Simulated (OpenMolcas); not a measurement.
# Pt⁵⁺ among point charges: CASSCF and CASPT2 levels and susceptibility, part 2 of 2

How does a field of 6 point charges split the states of Pt⁵⁺, and what χT follows?

OpenMolcas 26.06; ANO-RCC-VTZP, DKH2, active space 5 electrons in 5 orbitals (5d), orbitals: per spin and parity. Surroundings: 6 point charges of -1.7 e arranged as a trigonal prism (D3h), 2.06 Å from the ion, with a polar angle of 52.0° against the regular 49.1°. Earlier steps stand in the parts before.

### 7 CASPT2: IPEA 0.25, imaginary shift 0.1 (closed shells correlated: 4f 5s 5p)

Contents of a.inp:

```
>>> COPY JOB001 $Project.JobIph
&CASPT2
Multistate=1 1
Frozen=23
IPEA=0.25
Imaginary=0.1
MaxIter=60
WThr=0.0 0.3 0.05
PrWF=0.5
NoMix
>>> COPY JOB002 $Project.JobIph
&CASPT2
Multistate=24 1 2 3 4 5 6 7 8 9 10 11 12 13 14 15 16 17 18 19 20 21 22
23 24
NoMult
Frozen=23
IPEA=0.25
Imaginary=0.1
MaxIter=60
WThr=0.0 0.3 0.05
PrWF=0.5
NoMix
>>> COPY JOB003 $Project.JobIph
&CASPT2
Multistate=75 1 2 3 4 5 6 7 8 9 10 11 12 13 14 15 16 17 18 19 20 21 22
23 24 25 26 27 28 29 30 31 32 33 34 35 36 37 38 39 40 41 42 43 44 45 46
47 48 49 50 51 52 53 54 55 56 57 58 59 60 61 62 63 64 65 66 67 68 69 70
71 72 73 74 75
NoMult
Frozen=23
IPEA=0.25
Imaginary=0.1
MaxIter=60
WThr=0.0 0.3 0.05
PrWF=0.5
NoMix
```

Command:

```console
OMP_NUM_THREADS=1 MOLCAS_MEM=1689 MOLCAS_PROJECT=a pymolcas a.inp > a.log
```

The log of the run:

```text
Orbital specifications:
      -----------------------

      Symmetry species                           1
                                                 a
      Frozen orbitals                           23
      Inactive orbitals                         11
      Active orbitals                            5
      Secondary orbitals                        45
      Deleted orbitals                           0
      Number of basis functions                 84
Type of calculation                        SS-CASPT2
      Fock operator                              state-specific
      IPEA shift                                 0.25
      Real shift                                 0.00
      Imaginary shift                            0.10
      The input orbitals will be transformed to quasi-canonical
Reference energy:      -18403.4332419993
      E2 (Non-variational):      -0.4805749847
      Shift correction:          -0.0000840964
      E2 (Variational):          -0.4806590811
      Total energy:          -18403.9139010804
      Residual norm:              0.0000000569
      Reference weight:           0.94507
      Contributions to the CASPT2 correlation energy
      Active & Virtual Only:         -0.0522212596
      One Inactive Excited:          -0.1955669057
      Two Inactive Excited:          -0.2327868194
::    CASPT2 Root  1     Total energy: -18403.91390108
Orbital specifications:
      -----------------------

      Symmetry species                           1
                                                 a
      Frozen orbitals                           23
      Inactive orbitals                         11
      Active orbitals                            5
      Secondary orbitals                        45
      Deleted orbitals                           0
      Number of basis functions                 84
Type of calculation                        SS-CASPT2
      Fock operator                              state-specific
      IPEA shift                                 0.25
      Real shift                                 0.00
      Imaginary shift                            0.10
      The input orbitals will be transformed to quasi-canonical
Reference energy:      -18403.3042783136
      E2 (Non-variational):      -0.4928166339
      Shift correction:          -0.0001017636
      E2 (Variational):          -0.4929183976
      Total energy:          -18403.7971967112
      Residual norm:              0.0000008810
      Reference weight:           0.94198
      Contributions to the CASPT2 correlation energy
      Active & Virtual Only:         -0.0634155114
      One Inactive Excited:          -0.1942332666
      Two Inactive Excited:          -0.2351678559
Reference energy:      -18403.3042783113
      E2 (Non-variational):      -0.4928167904
      Shift correction:          -0.0001017631
      E2 (Variational):          -0.4929185535
      Total energy:          -18403.7971968648
      Residual norm:              0.0000008811
      Reference weight:           0.94198
      Contributions to the CASPT2 correlation energy
      Active & Virtual Only:         -0.0634155599
      One Inactive Excited:          -0.1942333679
      Two Inactive Excited:          -0.2351678625
::    CASPT2 Root  1     Total energy: -18403.79719671
::    CASPT2 Root  2     Total energy: -18403.79719686
::    CASPT2 Root  3     Total energy: -18403.79480967
::    CASPT2 Root  4     Total energy: -18403.79467891
::    CASPT2 Root  5     Total energy: -18403.79163992
::    CASPT2 Root  6     Total energy: -18403.79162148
::    CASPT2 Root  7     Total energy: -18403.79163474
::    CASPT2 Root  8     Total energy: -18403.79188837
::    CASPT2 Root  9     Total energy: -18403.79168260
::    CASPT2 Root 10     Total energy: -18403.77333148
::    CASPT2 Root 11     Total energy: -18403.77333225
::    CASPT2 Root 12     Total energy: -18403.77042487
::    CASPT2 Root 13     Total energy: -18403.77095447
::    CASPT2 Root 14     Total energy: -18403.77102100
::    CASPT2 Root 15     Total energy: -18403.76780848
::    CASPT2 Root 16     Total energy: -18403.76005365
::    CASPT2 Root 17     Total energy: -18403.76005282
::    CASPT2 Root 18     Total energy: -18403.71371531
::    CASPT2 Root 19     Total energy: -18403.71357943
::    CASPT2 Root 20     Total energy: -18403.71273562
::    CASPT2 Root 21     Total energy: -18403.70814628
::    CASPT2 Root 22     Total energy: -18403.70815039
::    CASPT2 Root 23     Total energy: -18403.70690851
::    CASPT2 Root 24     Total energy: -18403.70690896
Orbital specifications:
      -----------------------

      Symmetry species                           1
                                                 a
      Frozen orbitals                           23
      Inactive orbitals                         11
      Active orbitals                            5
      Secondary orbitals                        45
      Deleted orbitals                           0
      Number of basis functions                 84
Type of calculation                        SS-CASPT2
      Fock operator                              state-specific
      IPEA shift                                 0.25
      Real shift                                 0.00
      Imaginary shift                            0.10
      The input orbitals will be transformed to quasi-canonical
Reference energy:      -18403.2459231121
      E2 (Non-variational):      -0.4947863275
      Shift correction:          -0.0000963045
      E2 (Variational):          -0.4948826320
      Total energy:          -18403.7408057441
      Residual norm:              0.0000005016
      Reference weight:           0.94195
      Contributions to the CASPT2 correlation energy
      Active & Virtual Only:         -0.0635491037
      One Inactive Excited:          -0.1987229501
      Two Inactive Excited:          -0.2325142737
Reference energy:      -18403.2459231103
      E2 (Non-variational):      -0.4947591786
      Shift correction:          -0.0000961856
      E2 (Variational):          -0.4948553642
      Total energy:          -18403.7407784745
      Residual norm:              0.0000005010
      Reference weight:           0.94196
      Contributions to the CASPT2 correlation energy
      Active & Virtual Only:         -0.0635375290
      One Inactive Excited:          -0.1987072054
      Two Inactive Excited:          -0.2325144442
::    CASPT2 Root  1     Total energy: -18403.74080574
::    CASPT2 Root  2     Total energy: -18403.74077847
::    CASPT2 Root  3     Total energy: -18403.73847051
::    CASPT2 Root  4     Total energy: -18403.73843797
::    CASPT2 Root  5     Total energy: -18403.73758002
::    CASPT2 Root  6     Total energy: -18403.73773068
::    CASPT2 Root  7     Total energy: -18403.73730195
::    CASPT2 Root  8     Total energy: -18403.73730332
::    CASPT2 Root  9     Total energy: -18403.73448862
::    CASPT2 Root 10     Total energy: -18403.73356615
::    CASPT2 Root 11     Total energy: -18403.73359280
::    CASPT2 Root 12     Total energy: -18403.73461551
::    CASPT2 Root 13     Total energy: -18403.73457604
::    CASPT2 Root 14     Total energy: -18403.72206630
::    CASPT2 Root 15     Total energy: -18403.72206625
::    CASPT2 Root 16     Total energy: -18403.72065423
::    CASPT2 Root 17     Total energy: -18403.72072153
::    CASPT2 Root 18     Total energy: -18403.71515950
::    CASPT2 Root 19     Total energy: -18403.71506977
::    CASPT2 Root 20     Total energy: -18403.71579698
::    CASPT2 Root 21     Total energy: -18403.70764460
::    CASPT2 Root 22     Total energy: -18403.70710401
::    CASPT2 Root 23     Total energy: -18403.70710272
::    CASPT2 Root 24     Total energy: -18403.70252883
::    CASPT2 Root 25     Total energy: -18403.70272154
::    CASPT2 Root 26     Total energy: -18403.69951453
::    CASPT2 Root 27     Total energy: -18403.69951520
::    CASPT2 Root 28     Total energy: -18403.69571821
::    CASPT2 Root 29     Total energy: -18403.69571111
::    CASPT2 Root 30     Total energy: -18403.69271797
```

Time for this run: 79 s (1 thread of Intel Xeon Platinum 8488C (Sapphire Rapids), shared host).

SS-CASPT2: lowest energy less the reference's lowest, -0.4807 hartree; reference weights 0.931 to 0.945.

States without spin-orbit coupling:

| state | degeneracy | E (cm-1) | free-ion L (%) |
| --- | --- | --- | --- |
| 6A1 | 1 | 0 | S (100) |
| 4E | 2 | 25614 | G (80) |
| 4A2 | 1 | 26138 | G (96) |
| 4A1 | 1 | 26166 | G (96) |
| 4E | 2 | 26801 | G (100) |
| 4A1 | 1 | 26833 | G (100) |
| 4E | 2 | 26836 | G (100) |
| 4E | 2 | 30851 | D (56) |
| 4E | 2 | 31366 | D (100) |
| 4A2 | 1 | 31489 | P (100) |
| 4A1 | 1 | 32064 | D (100) |
| 4E | 2 | 33766 | P (52) |
| 2E | 2 | 37993 | I (78) |
| 2A1 | 1 | 38503 | I (89) |
| 2A2 | 1 | 38510 | I (89) |
| 2E | 2 | 38681 | I (92) |
| 2E | 2 | 38759 | I (92) |
| doublet | 2 | 39353 | I (100) |
| 2A1 | 1 | 39376 | I (99) |
| 2E | 2 | 39576 | I (100) |
| 2E | 2 | 42103 | D (62) |
| 2E | 2 | 42405 | D (62) |
| 2A1 | 1 | 43479 | D (100) |
| 2A1 | 1 | 43619 | F (62) |

With spin-orbit coupling:

| E (cm-1) | Degeneracy | Label | 2S+1 | g |
| --- | --- | --- | --- | --- |
| 0 | 2 | E1/2 | 6 | 0.00 0.00 9.52 |
| 270 | 2 | E3/2 | 6 | 0.00 0.00 5.75 |
| 290 | 2 | E1/2 | 6 | 1.91 5.74 5.74 |
| 17510 | 2 | E1/2 | 4 | 0.00 0.00 5.65 |
| 18970 | 2 | E1/2 | 4 | 0.77 2.85 2.85 |
| 20390 | 2 | E3/2 | 4 | 0.00 0.00 3.28 |
| 24720 | 2 | E1/2 | 4 | 0.04 0.04 7.90 |
| 25250 | 2 | E3/2 | 4 | 0.00 0.00 3.28 |
| 25660 | 2 | E1/2 | 4 | 0.04 0.04 5.38 |
| 25750 | 2 | E1/2 | 4 | 2.18 3.58 3.58 |
| 26170 | 2 | E3/2 | 4 | 0.00 0.00 4.06 |
| 26750 | 2 | E3/2 | 4 | 0.00 0.00 11.54 |
| 26980 | 2 | E1/2 | 4 | 1.01 3.73 3.73 |
| 27230 | 2 | E1/2 | 4 | 0.07 0.07 8.90 |
| 27270 | 2 | E1/2 | 4 | 0.09 0.09 6.31 |
| 27870 | 2 | E1/2 | 4 | 0.00 0.00 13.40 |
| 27920 | 2 | E3/2 | 4 | 0.00 0.00 3.55 |
| 28180 | 2 | E3/2 | 4 | 0.00 0.00 3.84 |
| 28360 | 2 | E1/2 | 4 | 0.17 3.13 3.13 |
| 28440 | 2 | E3/2 | 4 | 0.00 0.00 9.88 |
| 28620 | 2 | E1/2 | 4 | 1.64 2.10 2.10 |
| 28690 | 2 | E1/2 | 4 | 0.05 0.05 5.55 |
| 29270 | 2 | E3/2 | 4 | 0.00 0.00 2.67 |
| 29290 | 2 | E1/2 | 4 | 0.02 0.02 7.50 |

Powder χT (cm³ K/mol): 2.84 at 2 K, 2.86 at 5 K, 2.89 at 10 K, 2.95 at 20 K, 3.13 at 50 K, 3.41 at 100 K, 3.62 at 150 K, 3.75 at 200 K, 3.82 at 250 K, 3.87 at 300 K.

### 8 The methods side by side

A. CASSCF
B. SS-CASPT2, IPEA 0.25, imaginary shift 0.1 (closed shells correlated: 4f 5s 5p)

| method | ground state | first gap with spin-orbit (cm-1) | χT at 300 K |
| --- | --- | --- | --- |
| A | 6A1 | 198.4 | 4.02 |
| B | 6A1 | 268.7 | 3.87 |

### 9 Outcome

The summary covers parts 1 to 2.

| quantity | value |
| --- | --- |
| method | SS-CASPT2, IPEA 0.25, imaginary shift 0.1 (closed shells correlated: 4f 5s 5p) |
| spin-free ground state | 6A1, 1-fold in its orbital part |
| lowest level | 2-fold E1/2, g = 0.00, 0.00, 9.52 |
| next level | 268.7 cm⁻¹ |
| χT at 300 K | 3.87 cm³ K/mol |
| effective moment at 300 K | 5.56 μB |

Cost by method:

| method | time of its own steps | time with the reference |
| --- | --- | --- |
| A. CASSCF | 42 s | 42 s |
| B. SS-CASPT2, IPEA 0.25, imaginary shift 0.1, +4f 5s 5p | 79 s | 2 min |

Times are of one thread on a shared host.

What this shows: The spin-free ground state (6A1) comes to 100 % from free-ion S terms and keeps the highest spin of the shell. χT at 300 K is 3.87, against 4.39 cm³ K/mol for the spin alone, so spin-orbit coupling lowers it. An active space of the d shell alone favours high spin; real ions in strong fields can be low spin. CASPT2 does not keep the components of a term degenerate, and the means are used. The field of point charges can differ much from that of real complexes. With metal d orbitals alone active, the gaps between spin states are rough; where two lie within a few thousand cm-1, their order is open. This is an electrostatic model: the charges have no orbitals.
